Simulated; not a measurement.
# Hf3N2: debugging inputs

This session on Hf3N2 sets out to alter the input in ways that users do by mistake, and trace each outcome to its cause.

Program: an electronic-structure code. Level of theory: DFT r2SCAN, scalar-relativistic, plane waves, PAW for the base; runs at other levels say so in their headings and inputs. These are calculated values, not measurements.

4 further runs of the same task are left out: 3 that didn't finish, 1 set aside as unsound or not needed. Runs told in other sessions of the task aren't counted.

### 1 Starting point

The structure is trigonal, space group R-3m (No. 166). Conventional cell: a = 3.199 Å, b = 3.199 Å, c = 23.265 Å, α = 90.00°, β = 90.00°, γ = 120.00°. Around Hf (site symmetry 3m) lie 3 N at 2.29 Å. Hf (site symmetry -3m) is surrounded by 6 N at 2.24 Å. Around N (site symmetry 3m) lie 6 Hf at 2.24 to 2.29 Å.

Coordinates:

```
CELL_PARAMETERS angstrom
1.59943 0.92343 7.75484
-1.59943 0.92343 7.75484
0.00000 -1.84686 7.75484
ATOMIC_POSITIONS crystal
Hf 0.77942 0.77942 0.77942
Hf 0.22058 0.22058 0.22058
Hf 0.00000 0.00000 0.00000
N 0.61192 0.61192 0.61192
N 0.38808 0.38808 0.38808
```

The structure comes from the Materials Project (structure only); it is used as listed.

### 2 The base input

Input file input.yaml:

```yaml
crystal:
  lattice:
    - [1.5994260774, 0.9234290764, 7.7548432223]
    - [-1.5994260774, 0.9234290764, 7.7548432223]
    - [0.0, -1.8468581527, 7.7548432223]
  atoms:
    - { symbol: Hf, position: [0.77941866, 0.77941866, 0.77941866] }
    - { symbol: Hf, position: [0.22058134, 0.22058134, 0.22058134] }
    - { symbol: Hf, position: [0.0, 0.0, 0.0] }
    - { symbol: "N", position: [0.61191553, 0.61191553, 0.61191553] }
    - { symbol: "N", position: [0.38808447, 0.38808447, 0.38808447] }
basis:
  ecutwfc: 500
kpoints:
  mp_grid: { grid: [12, 12, 12] }
hamiltonian:
  xc: r2scan
scf:
  occupations: { method: gaussian, width: 0.1 }
output:
  forces: true
  stress: true
  eigenvalues: true
  populations: true
```

Its results, from an earlier run: -9595.3699 eV/atom at zero smearing, pressure 1.99 GPa, largest force 0.131 eV/Å, no gap on the mesh, in 11 SCF cycles and 65 s.

The trials below also drop the population analysis, and some take a cap on SCF cycles, a coarser mesh or a wider smearing so that they end quickly.

### 3 Trial 1

Input file input.yaml:

```yaml
crystal:
  lattice:
    - [3.0224784475, 1.7450287453, 14.6545356701]
    - [-3.0224784475, 1.7450287453, 14.6545356701]
    - [0.0, -3.4900574906, 14.6545356701]
  atoms:
    - { symbol: Hf, position: [0.77941866, 0.77941866, 0.77941866] }
    - { symbol: Hf, position: [0.22058134, 0.22058134, 0.22058134] }
    - { symbol: Hf, position: [0.0, 0.0, 0.0] }
    - { symbol: "N", position: [0.61191553, 0.61191553, 0.61191553] }
    - { symbol: "N", position: [0.38808447, 0.38808447, 0.38808447] }
basis:
  ecutwfc: 500
kpoints:
  mp_grid: { grid: [6, 6, 6] }
hamiltonian:
  xc: r2scan
scf:
  occupations: { method: gaussian, width: 0.1 }
  max_iter: 97
output:
  forces: true
  stress: true
  eigenvalues: true
```

On the command line:

```console
$ dft run input.yaml --threads 1 --pin off --max-ram 2560MiB --backend cpu --events-out ev --progress --plain --runs-dir out
```

Output (excerpt; [...] marks lines left out):

```text
Warning: RAYON_NUM_THREADS=1 ignored (pool sized by the plan → 1); use --threads N
[...]
band count auto-derived: 57, from the close of a first SCF at 53 (N_el = 88.0; filled up to band 44; 53 by the electrons, moments and atoms)
[...]
Pseudopotentials: kind: paw
Pseudopotential: Hf, paw, valence charge 26, recommended cutoff 500 eV (meta_gga), Hf.paw
Pseudopotential: N, paw, valence charge 5, recommended cutoff 500 eV (meta_gga), N.paw
Functional definition: r2SCAN
[...]
Crystal: 5 atoms, lattice volume = 463.756 Å³
Basis set: ecut = 500 eV, 11729 PW (Γ), FFT grids on a1−a3, a2−a3, a3, exchange–correlation on 180×180×480 points (64 copies of the dense FFT grid, shifted against one another)
Bands: 53, of which v1, the nominal top of the filled ones, is band 44 counted from 1 (43 counted from 0)
Symmetry: 12 space group operations
Space group: R-3m (ITA 166), of the structure as read, at distance tolerance 7.7e-5 Å
k-points: 32 of 216
[...]
SCF iter   1: F=—  HF=-47935.866388 eV  |F-HF|=—  |Δ(HF+E_count)|=         —  Δρ=5.57e-2  dr2=4.63e1  dr2_τ=1.71e0  ethr=1.77e-3  ⟨swp⟩=5.7  Hψ=5238  notcnv=0
[...]
SCF 1, on 53 bands, converged in 19 iterations: F = -47934.660530 eV; the run's SCF on all bands comes behind
The result of the SCF on 53 bands, without a stress, told ahead of the SCF on all bands, whose result is the run's:
SCF converged after 19 iterations
Free energy (F): -47934.660530 eV
[...]
E sigma→0 (E₀):  -47934.605102 eV
Entropy (-TS):   -0.110855 eV (-22.171 meV/atom)
Fermi energy:    -0.019832 eV
[...]
--- Forces (eV/Å), atoms counted from 1 ---
  atom   1  Hf    -0.00000000    -0.00000000    -0.69868920
  atom   2  Hf     0.00000000     0.00000000     0.69868920
  atom   3  Hf     0.00000000     0.00000000    -0.00000000
  atom   4  N     -0.00000000     0.00000000     0.06849659
  atom   5  N      0.00000000    -0.00000000    -0.06849659
[...]
--- Band table (eV; the first three rows and the last of 32) ---
[...]
SCF iter   5: F=-47934.660530 eV  HF=-47934.660530 eV  |F-HF|=2.04e-10  |Δ(HF+E_count)|=   2.91e-9  Δρ=2.98e-7  dr2=4.16e-10  dr2_τ=1.78e-10  ethr=1.14e-10  ⟨swp⟩=3.0  Hψ=5313  notcnv=0
[...]
SCF converged after 24 iterations (19 of them on 53 bands)
Free energy (F): -47934.660530 eV
[...]
E sigma→0 (E₀):  -47934.605103 eV
Entropy (-TS):   -0.110854 eV (-22.171 meV/atom)
Fermi energy:    -0.019806 eV
[...]
--- Forces (eV/Å), atoms counted from 1 ---
  atom   1  Hf    -0.00000000    -0.00000000    -0.69872621
  atom   2  Hf     0.00000000     0.00000000     0.69872621
  atom   3  Hf     0.00000000     0.00000000     0.00000000
[...]
--- Stress (GPa, compression-positive) ---
       -3.388022       0.000000       0.000000
        0.000000      -3.388022      -0.000000
        0.000000      -0.000000      -3.619570
  P = ⅓ Tr σ = -3.4652 GPa (-34.652 kbar)
--- Band table (eV; the first three rows and the last of 32) ---
[...]
```

Wall time 2.8 min (1 thread of Oxide Virtual Turin-like (Zen 5), shared host); peak memory 2 GiB.

**Diagnosis.** The run ends without an error, yet its numbers are not those of the crystal and state that were meant. The fault is lattice vectors in bohr read as angstrom. It gives an energy at zero smearing 8.45 eV per atom above the sound run's, a pressure of -3.5 GPa against 2.0 and a largest force of 0.70 eV/Å against 0.13. The cure is the vectors in angstrom.

### 4 Trial 2

input.yaml: that of step 2 with these lines changed.

```diff
@@ -19,2 +19,5 @@
   occupations: { method: gaussian, width: 0.1 }
+  max_iter: 2
+  convergence: { accept_max_iter: true }
+  initial_density: { chi_scale: 0, normalization: atom }
 output:
@@ -23,2 +26 @@
   eigenvalues: true
-  populations: true
```

On the command line:

```console
$ dft run input.yaml --threads 1 --pin off --max-ram 2560MiB --backend cpu --events-out ev --progress --plain --runs-dir out
```

Output:

```text
Warning: output.stress: scf.convergence.accept_max_iter lets an SCF close with its threshold on dr2 unmet. What such a close leaves in the stress no threshold then bounds, and a free energy that looks settled does not show it. To mend it, remove scf.convergence.accept_max_iter
settings of this run that can trade accuracy for cost: scf.convergence.accept_max_iter: true. Do not mix this run's numbers with those of runs without the same settings; the input reference describes each key
Warning: RAYON_NUM_THREADS=1 ignored (pool sized by the plan → 1); use --threads N
basis.fft_grid_basis auto: the FFT boxes are laid along the combinations [[1, 0, -1], [0, 1, -1], [0, 0, 1]] of the cell's own vectors, 3.199, 3.199 and 7.972 Å long. The dense box has 24×24×60 points. Along the cell's own vectors, as sized, it would have 60×60×60, 6.25 times as many. Of the 12 symmetry operations that the crystal satisfies within crystal.symmetry.tolerance (time reversal apart; of a slab, those that keep its plane) the dense box along the cell's own vectors carries 12, and the one as laid loses 8 of those. basis.fft_grid_basis: typed keeps the cell's own vectors: state it where this run's energies or levels are differenced outside the engine with another run's, or held beside a run that keeps those vectors.
Engine: dft, x86_64-unknown-linux-gnu
Pseudopotentials: kind: paw
Pseudopotential: Hf, paw, valence charge 26, recommended cutoff 500 eV (meta_gga), Hf.paw
Pseudopotential: N, paw, valence charge 5, recommended cutoff 500 eV (meta_gga), N.paw
Functional definition: r2SCAN
  parameter k0 = 0.174
  parameter k1 = 0.065
  parameter a1 = 4.9479
  exchange = r2scan_x(k0 = k0, k1 = k1, a1 = a1)
  correlation = r2scan_c
Crystal: 5 atoms, lattice volume = 68.721 Å³
Basis set: ecut = 500 eV, 1733 PW (Γ), FFT grids on a1−a3, a2−a3, a3, exchange–correlation on 96×96×240 points (64 copies of the dense FFT grid, shifted against one another)
Bands: 53, of which v1, the nominal top of the filled ones, is band 44 counted from 1 (43 counted from 0)
Symmetry: 12 space group operations
Space group: R-3m (ITA 166), of the structure as read, at distance tolerance 4.1e-5 Å
k-points: 189 of 1728
Non-local potential: Hf, projectors of the file, l = 0: 3, l = 1: 2, l = 2: 2, l = 3: 3
Non-local potential: N, projectors of the file, l = 0: 2, l = 1: 2, l = 2: 1
PAW form: soft (Blöchl's): semilocal exchange-correlation on the pseudo side does not see the compensation charge
PAW frozen core: Hf, regenerated for the run's functional (the file was generated under x = pbe(κ = 0.804, μ = 0.2195149727645171), c = pbe(β = 0.06672455060314922))
PAW frozen core: N, regenerated for the run's functional (the file was generated under x = pbe(κ = 0.804, μ = 0.2195149727645171), c = pbe(β = 0.06672455060314922))
PAW one-centre angular grid: Hf, 974 points (default); XC on 160 Gauss nodes
PAW one-centre angular grid: N, 302 points (default); XC on 160 Gauss nodes
Initial density: superposition of atomic densities (neutral atoms: chi_scale 0, normalization atom)
Initial wavefunctions: pseudopotential atomic-orbital guess
Functional: x = r2scan, c = r2scan; τ floored in thin density (d = 2e-4 eV/Å³)
SCF iter   1: F=—  HF=-47979.625079 eV  |F-HF|=—  |Δ(HF+E_count)|=         —  Δρ=1.21e-1  dr2=1.33e1  dr2_τ=1.47e0  ethr=3.10e-3  ⟨swp⟩=6.2  Hψ=86287  notcnv=0
preconditioner: auto → Kerker (q_TF=auto, 2.843 Å⁻¹)  [metal: Δε(μ)=0.027 eV  Ē_g=18.227 eV  σ=0.100 eV  W_gap=0.15  n_scr=30 (ndim 8)  ℏωp=40.6 eV  f_vac=0.000  D(μ)=1.21/eV (n_scr^D=4)]
SCF iter   2: F=-47976.032440 eV  HF=-47977.028479 eV  |F-HF|=9.96e-1  |Δ(HF+E_count)|=    2.60e0  Δρ=4.77e-2  dr2=1.99e0  dr2_τ=2.61e-1  ethr=3.10e-3  ⟨swp⟩=6.1  Hψ=74070  notcnv=0
stopped at the declared iteration budget: scf.max_iter = 2 spent with dr2 = 2.0e0 eV against the standard gate 1.0e-7 eV (scf.convergence.accept_max_iter; the run is reported unconverged — every observable carries the unconverged density's error)
SCF 1 stopped at its iteration budget after 2 iterations (unconverged): F = -47976.032440 eV  dr2 = 1.99e0
SCF stopped at the declared iteration budget after 2 iterations (unconverged)
the last check of whether an eigenvalue changes by more than its tolerance under the output density was not made (not_closed_by_the_thresholds)
Free energy (F): -47976.032440 eV
Harris-Foulkes:  -47977.028479 eV  (|F-HF|=9.96e-1)
Internal energy: -47976.026813 eV  (E = F + TS)
E sigma→0 (E₀):  -47976.029626 eV
Entropy (-TS):   -0.005627 eV (-1.125 meV/atom)
Fermi energy:    21.999482 eV
--- Per-component energies (eV) ---
  E_band       = 359.116137
  E_kinetic    = 1534.306643
  E_local      = -14606.322817  (includes V_loc(G=0)·N_el)
  E_nonlocal   = -3663.146585
  E_hartree    = 6884.345638
  E_xc         = -971.313064
  E_vxc        = -1051.118227  (∫ρ·V_xc dr)
  E_paw        = -21100.672771  (= ΣΔE_a)
  E_vpaw       = 4230.296049  (= ΣTr[D̂ρ^β])
  E_aug_tail   = 0.000035  (compensation charges beyond the density's cutoff)
  E_vtau       = 52.559572  (kinetic-family band-sum trace: ∫τ·v_τ [+ j·A + Jᵃ·Aᵃ] dr)
  E_ewald      = -16054.129329
  E_core_change = 0.905436  (= ΣΔE_core)
  E_smearing   = -0.005627  (= −TS)
  E_closure    = -0.000000  (closes the sum)
  Σ components = -47976.032440   (vs F -47976.032440, Δ=0.00e0)
--- Forces (eV/Å), atoms counted from 1 ---
  atom   1  Hf     0.00000000    -0.00000000    -0.00914511
  atom   2  Hf     0.00000000     0.00000000     0.00914511
  atom   3  Hf    -0.00000000     0.00000000    -0.00000000
  atom   4  N      0.00000000    -0.00000000    -0.18686816
  atom   5  N      0.00000000     0.00000000     0.18686816
  max |Σ_I F_I| component: 1.76e-23 eV/Å
--- Stress (GPa, compression-positive) ---
        7.185840       0.000000      -0.000000
        0.000000       7.185840      -0.000000
       -0.000000      -0.000000       6.107526
  P = ⅓ Tr σ = 6.8264 GPa (68.264 kbar)
--- Band table (eV; the first three rows and the last of 189) ---
  k-point 0: bands = ["-41.4952", "-40.9558", "-40.9145", "-10.0353", "-9.4868", "-9.4013", "-9.4013", "-8.8547", "-8.8166", "-8.8166", "-8.7443", "-8.7443", "3.9165", "5.3705", "9.9535", "9.9535", "9.9594", "9.9964", "10.0266", "10.0266", "10.0590", "10.5897", "10.6023", "10.6023", "10.6090", "10.6159", "10.6159", "10.6215", "10.6244", "10.6585", "10.6585", "10.6652", "10.6652", "10.6982", "10.7002", "13.5391", "16.1057", "16.1057", "16.3034", "17.8298", "17.8298", "18.4541", "21.9764", "22.8418", "23.2020", "23.2020", "24.0347", "24.0347", "24.4508", "24.4508", "24.9065", "25.9213", "26.7014"]
  k-point 1: bands = ["-41.4920", "-40.9524", "-40.9123", "-10.0208", "-9.5264", "-9.4135", "-9.4019", "-8.8908", "-8.8300", "-8.8290", "-8.7926", "-8.7520", "4.0243", "5.3447", "9.9549", "9.9570", "9.9641", "9.9986", "10.0227", "10.0260", "10.0535", "10.5939", "10.5992", "10.6047", "10.6142", "10.6151", "10.6183", "10.6263", "10.6269", "10.6556", "10.6570", "10.6638", "10.6649", "10.6938", "10.6957", "13.7269", "15.7653", "16.1561", "16.6693", "17.2063", "17.7440", "18.8462", "21.4727", "22.7953", "23.2852", "23.3513", "23.9206", "23.9788", "24.8163", "24.9498", "25.1484", "25.8320", "26.5285"]
  k-point 2: bands = ["-41.4833", "-40.9429", "-40.9063", "-9.9813", "-9.6661", "-9.4467", "-9.3716", "-8.9991", "-8.9316", "-8.8624", "-8.8425", "-8.7734", "4.3111", "5.2732", "9.9609", "9.9666", "9.9757", "10.0040", "10.0144", "10.0240", "10.0394", "10.5939", "10.6081", "10.6110", "10.6155", "10.6247", "10.6251", "10.6330", "10.6351", "10.6500", "10.6537", "10.6600", "10.6619", "10.6823", "10.6854", "14.2313", "15.4790", "16.2373", "16.2691", "17.0051", "17.5409", "19.2304", "20.7688", "22.1062", "23.7500", "23.7609", "24.1810", "24.3125", "24.5273", "25.5845", "25.8702", "26.2743", "26.6616"]
  k-point 188: bands = ["-41.4951", "-40.9569", "-40.9134", "-10.1080", "-9.4014", "-9.4014", "-9.2562", "-9.0160", "-8.8149", "-8.8149", "-8.7458", "-8.7458", "3.9903", "5.2822", "9.9529", "9.9536", "9.9536", "9.9948", "10.0266", "10.0266", "10.0590", "10.5673", "10.6057", "10.6093", "10.6093", "10.6097", "10.6097", "10.6226", "10.6510", "10.6607", "10.6607", "10.6617", "10.6617", "10.6982", "10.7002", "13.8625", "15.4990", "16.1456", "16.1456", "17.7476", "17.7476", "19.7680", "20.9378", "22.8069", "22.8069", "23.6124", "23.6258", "25.1698", "25.1698", "25.1849", "25.1849", "25.9786", "25.9786"]
settings of this run that can trade accuracy for cost: scf.convergence.accept_max_iter: true. Do not mix this run's numbers with those of runs without the same settings; the input reference describes each key
```

Run time: 58 s. Hardware: 1 thread of Oxide Virtual Turin-like (Zen 5), shared host; peak memory 0.97 GiB.

What went wrong: The run did not converge. The fault is an unconverged density accepted at the iteration limit. The numbers come from a density that isn't self-consistent. The cure is a higher limit and no acceptance.

### 5 Trial 3: an altered input

input.yaml: that of step 2 with these lines changed.

```diff
@@ -17,2 +17,3 @@
   xc: r2scan
+  hubbard: { sites: [{ species: Fe, l: d, u_eff: 4.0 }] }
 scf:
@@ -23,2 +24 @@
   eigenvalues: true
-  populations: true
```

On the command line:

```console
$ dft run input.yaml --threads 1 --pin off --max-ram 2560MiB --backend cpu --events-out ev --progress --plain --runs-dir out
```

Output:

```text
Error: inconsistent input (hamiltonian.hubbard.sites[].species, crystal.atoms): hamiltonian.hubbard: Fe is not a species of this cell
```

Wall time 0.26 s (1 thread of Oxide Virtual Turin-like (Zen 5), shared host); peak memory 0.1 GiB.

What went wrong: The input was turned down. The fault is a Hubbard U on a species that isn't in the cell. The entry names no atom of the cell. The cure is the entry removed.

### 6 Trial 4: an altered input

input.yaml: that of step 2 with these lines changed.

```diff
@@ -19,2 +19,3 @@
   occupations: { method: gaussian, width: 0.1 }
+  max_iterations: 100
 output:
@@ -23,2 +24 @@
   eigenvalues: true
-  populations: true
```

On the command line:

```console
$ dft run input.yaml --threads 1 --pin off --max-ram 2560MiB --backend cpu --events-out ev --progress --plain --runs-dir out
```

Output:

```text
Error: YAML parse error: error: line 20 column 3: unknown field `max_iterations`, expected one of max_iter, algorithm, n_extra_bands, self_checks, convergence, lower_state_search, omitted_lower_state_checks, lower_solution_reach, mixing, occupations, eigensolver, initial_density, exx
  --> <input>:20:3
   |
18 | scf:
19 |   occupations: { method: gaussian, width: 0.1 }
20 |   max_iterations: 100
   |   ^ unknown field `max_iterations`, expected one of max_iter, algorithm, n_extra_bands, self_checks, convergence, lower_state_search, omitted_lower_state_checks, lower_solution_reach, mixing, occupations, eigensolver, initial_density, exx
21 | output:
22 |   forces: true
   |
```

Run time: 0.05 s. Hardware: 1 thread of Oxide Virtual Turin-like (Zen 5), shared host; peak memory 0.028 GiB.

**Diagnosis.** The input was turned down. The fault is a key that the program doesn't know. The parser takes only the keys that it knows. The cure is the key removed, its setting being given under the right name.

### 7 Trial 5: the input is changed

input.yaml: that of step 2 with these lines changed.

```diff
@@ -16,3 +16,3 @@
 hamiltonian:
-  xc: r2scan
+  xc: scan2
 scf:
@@ -23,2 +23 @@
   eigenvalues: true
-  populations: true
```

On the command line:

```console
$ dft run input.yaml --threads 1 --pin off --max-ram 2560MiB --backend cpu --events-out ev --progress --plain --runs-dir out
```

Output:

```text
Error: YAML parse error: error: line 17 column 7: hamiltonian.xc: unknown variant `scan2`, expected one of `lda`, `lda-pw`, `pw92`, `pbe`, `pbesol`, `rpbe`, `revpbe`, `blyp`, `pbe0`, `revpbe0`, `b3lyp`, `b3lyp5`, `hse06`, `wpbeh`, `hiss`, `lc_wpbe`, `cam_b3lyp`, `hf`, `r2scan`, `r2scanh`, `r2scan0`, `r2scan50`
  --> <input>:17:7
   |
15 |   mp_grid: { grid: [12, 12, 12] }
16 | hamiltonian:
17 |   xc: scan2
   |       ^ hamiltonian.xc: unknown variant `scan2`, expected one of `lda`, `lda-pw`, `pw92`, `pbe`, `pbesol`, `rpbe`, `revpbe`, `blyp`, `pbe0`, `revpbe0`, `b3lyp`, `b3lyp5`, `hse06`, `wpbeh`, `hiss`, `lc_wpbe`, `cam_b3lyp`, `hf`, `r2scan`, `r2scanh`, `r2scan0`, `r2scan50`
18 | scf:
19 |   occupations: { method: gaussian, width: 0.1 }
   |
```

It took 0.04 s on 1 thread of Oxide Virtual Turin-like (Zen 5), shared host; peak memory 0.025 GiB.

Cause: The program refused the input before any cycle. The fault is a functional's name that the program doesn't know. The name isn't in the program's list. The cure is a listed name.

### 8 What came out

```
quantity                                                                  value
 trial 1      lattice vectors in bohr read as angstrom: converged, wrong result
 trial 2  an unconverged density accepted at the iteration limit: not converged
 trial 3               a Hubbard U on a species that isn't in the cell: refused
 trial 4                           a key that the program doesn't know: refused
 trial 5             a functional's name that the program doesn't know: refused
```

Of the 5 altered inputs in this session: 3 refused, 1 not converged or ended by an error and 1 finished with a wrong result. Those that finish are the dangerous kind: their numbers look like results, and only the log's warnings or a comparison with a sound run give them away. The runs treat Hf without spin-orbit coupling.
